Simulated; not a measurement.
# SrP2: from a guess to a relaxed structure, part 3 of 3

Where does this trial cell of SrP2 go when cell and atoms are let free?

DFT PBE, scalar-relativistic, plane waves, PAW. Earlier steps stand in the parts before.

## (4) Final relaxation

The end of the coarse run is the new start.

input.yaml reads:

```yaml
crystal:
  lattice:
    - [5.049553889, 0.0, 0.0]
    - [-2.5247769445, 4.3730419457, 0.0]
    - [0.0, 0.0, 30.3025072]
  atoms:
    - { symbol: Sr, position: [0.0, 0.0, 0.297005127] }
    - { symbol: P, position: [0.6666666667, 0.3333333333, 0.2919160917] }
    - { symbol: P, position: [0.3333333333, 0.6666666667, 0.3020941624] }
  periodic: [true, true, false]
basis:
  ecutwfc: 420
kpoints:
  mp_grid: { grid: [12, 12, 1] }
hamiltonian:
  xc: pbe
scf:
  occupations: { method: gaussian, width: 0.1 }
output:
  forces: true
  stress: true
  eigenvalues: true
  write_density: true
  write_potential: true
  elf: true
  volumetric_format: npy
relax:
  adjacent_minimum: "off"
  f_tol: 0.01
  max_steps: 80
  cell: { stress_2d_tol: 0.02 }
```

The run is started by

```console
dft run input.yaml --threads 1 --pin off --max-ram 2560MiB --backend cpu --events-out ev --progress --plain --runs-dir out
```

The program printed, cut to the lines that bear on the results:

```text
Warning: RAYON_NUM_THREADS=1 ignored (pool sized by the plan → 1); use --threads N
[...]
Pseudopotentials: kind: paw
Pseudopotential: Sr, paw, valence charge 10, recommended cutoff 420 eV (normal), Sr.paw
Pseudopotential: P, paw, valence charge 5, recommended cutoff 420 eV (normal), P.paw
Functional definition: PBE
[...]
Crystal: 3 atoms, lattice volume = 669.137 Å³
[...]
  cell:  # Å, volume = 672.0353 Å³
    - [5.0604768199151255, 5.9299880624774505e-34, 4.758064545925493e-81]
    - [-2.5302384099575628, 4.382501481308788, 2.1743516792136464e-82]
    - [2.8553271898785957e-80, 1.7991932000503425e-80, 30.3025072]
  atoms:
    - { symbol: Sr, position: [-1.0005318929806886e-34, 1.284528193625815e-35, 0.29700512703333326] }
    - { symbol: P, position: [0.6666666666666666, 0.33333333333333326, 0.2905069677334553] }
    - { symbol: P, position: [0.33333333333333326, 0.6666666666666665, 0.3035032863332112] }
```

Wall time 83 s (1 thread of Arm Neoverse V2, shared host); peak memory 0.72 GiB.

Relaxation path:

```csv
step,energy from step 1 (eV/cell),largest force component (eV/Å),area (Å²)
1,0.0000,0.1466,22.082
2,0.0102,0.2193,22.107
3,-0.0079,0.0106,22.157
4,-0.0080,0.0029,22.178
5,-0.0080,0.0029,22.178
```

Step 1 is the start. The plane-wave basis is chosen anew at step 5, where the geometry repeats and the energy can jump. Not accepted: step 2.

```csv
,before,after
a (Å),5.050,5.060
b (Å),5.050,5.060
γ (°),120.0,120.0
area (Å²/atom),7.36,7.39
thickness between outermost nuclei (Å),0.31,0.39
shortest distance (Å),2.919,2.928
layer group,p-3m1 (No. 72),p-3m1 (No. 72)
```

Density in a lattice plane of the grid's cell (edges 5.06 and 30.30 Å, at 0.000 of the third edge), which holds Sr.

Ten even steps from '0' (0.00 e/Å³) to '9' (1.40 e/Å³):
```
000000
000000
000000
000000
000000
000000
000000
000000
000000
000000
000000
000000
000000
981118
000000
000000
000000
000000
000000
000000
```
Columns run along the first of these edges and rows up along the second, over one cell in 6 and 20 even steps from the bottom left corner. Atoms in the plane (fractional): Sr at (1.00, 0.30).

ELF in the same plane.

Values, 12 rows by 6 columns:
```
0.00 0.00 0.00 0.00 0.00 0.00
0.00 0.00 0.00 0.00 0.00 0.00
0.00 0.00 0.00 0.00 0.00 0.00
0.00 0.00 0.00 0.00 0.00 0.00
0.00 0.00 0.00 0.00 0.00 0.00
0.00 0.00 0.00 0.00 0.00 0.00
0.00 0.00 0.00 0.00 0.00 0.00
0.70 0.14 0.17 0.28 0.17 0.14
0.20 0.02 0.14 0.21 0.14 0.02
0.00 0.00 0.00 0.00 0.00 0.00
0.00 0.00 0.00 0.00 0.00 0.00
0.00 0.00 0.00 0.00 0.00 0.00
```
Columns run along the first of these edges and rows up along the second, over one cell in 6 and 12 even steps from the bottom left corner. Atoms in the plane (fractional): Sr at (1.00, 0.30).

Both are smooth fields of the valence electrons: close to the nuclei they are not physical.

Maxima of ELF outside the ion cores: 0.91 beside P, off the lines to its neighbours, 1.0 Å from P.

## (5) Outcome

What follows sums up all 3 parts. Changes of volume or cell count from the first structure of part 1.

| quantity | value |
| --- | --- |
| symmetry at the end (tolerance 0.05 Å) | layer group p-3m1 (No. 72) |
| relaxed cell | a = 5.060 Å, b = 5.060 Å, γ = 120.0° |
| area | 7.39 Å²/atom |
| thickness between outermost nuclei | 0.39 Å |
| energy over the elements, black P | +0.35 eV/atom |
| gap on the mesh | none (metal) |

What this shows: The layer group p-3m1 (No. 72) is kept, and the area per atom grows by 56.8 % from the first guess. The formation energy is positive, so the separate elements lie lower. No finished test with a distortion of lower symmetry is shown, so the end may be a saddle point.
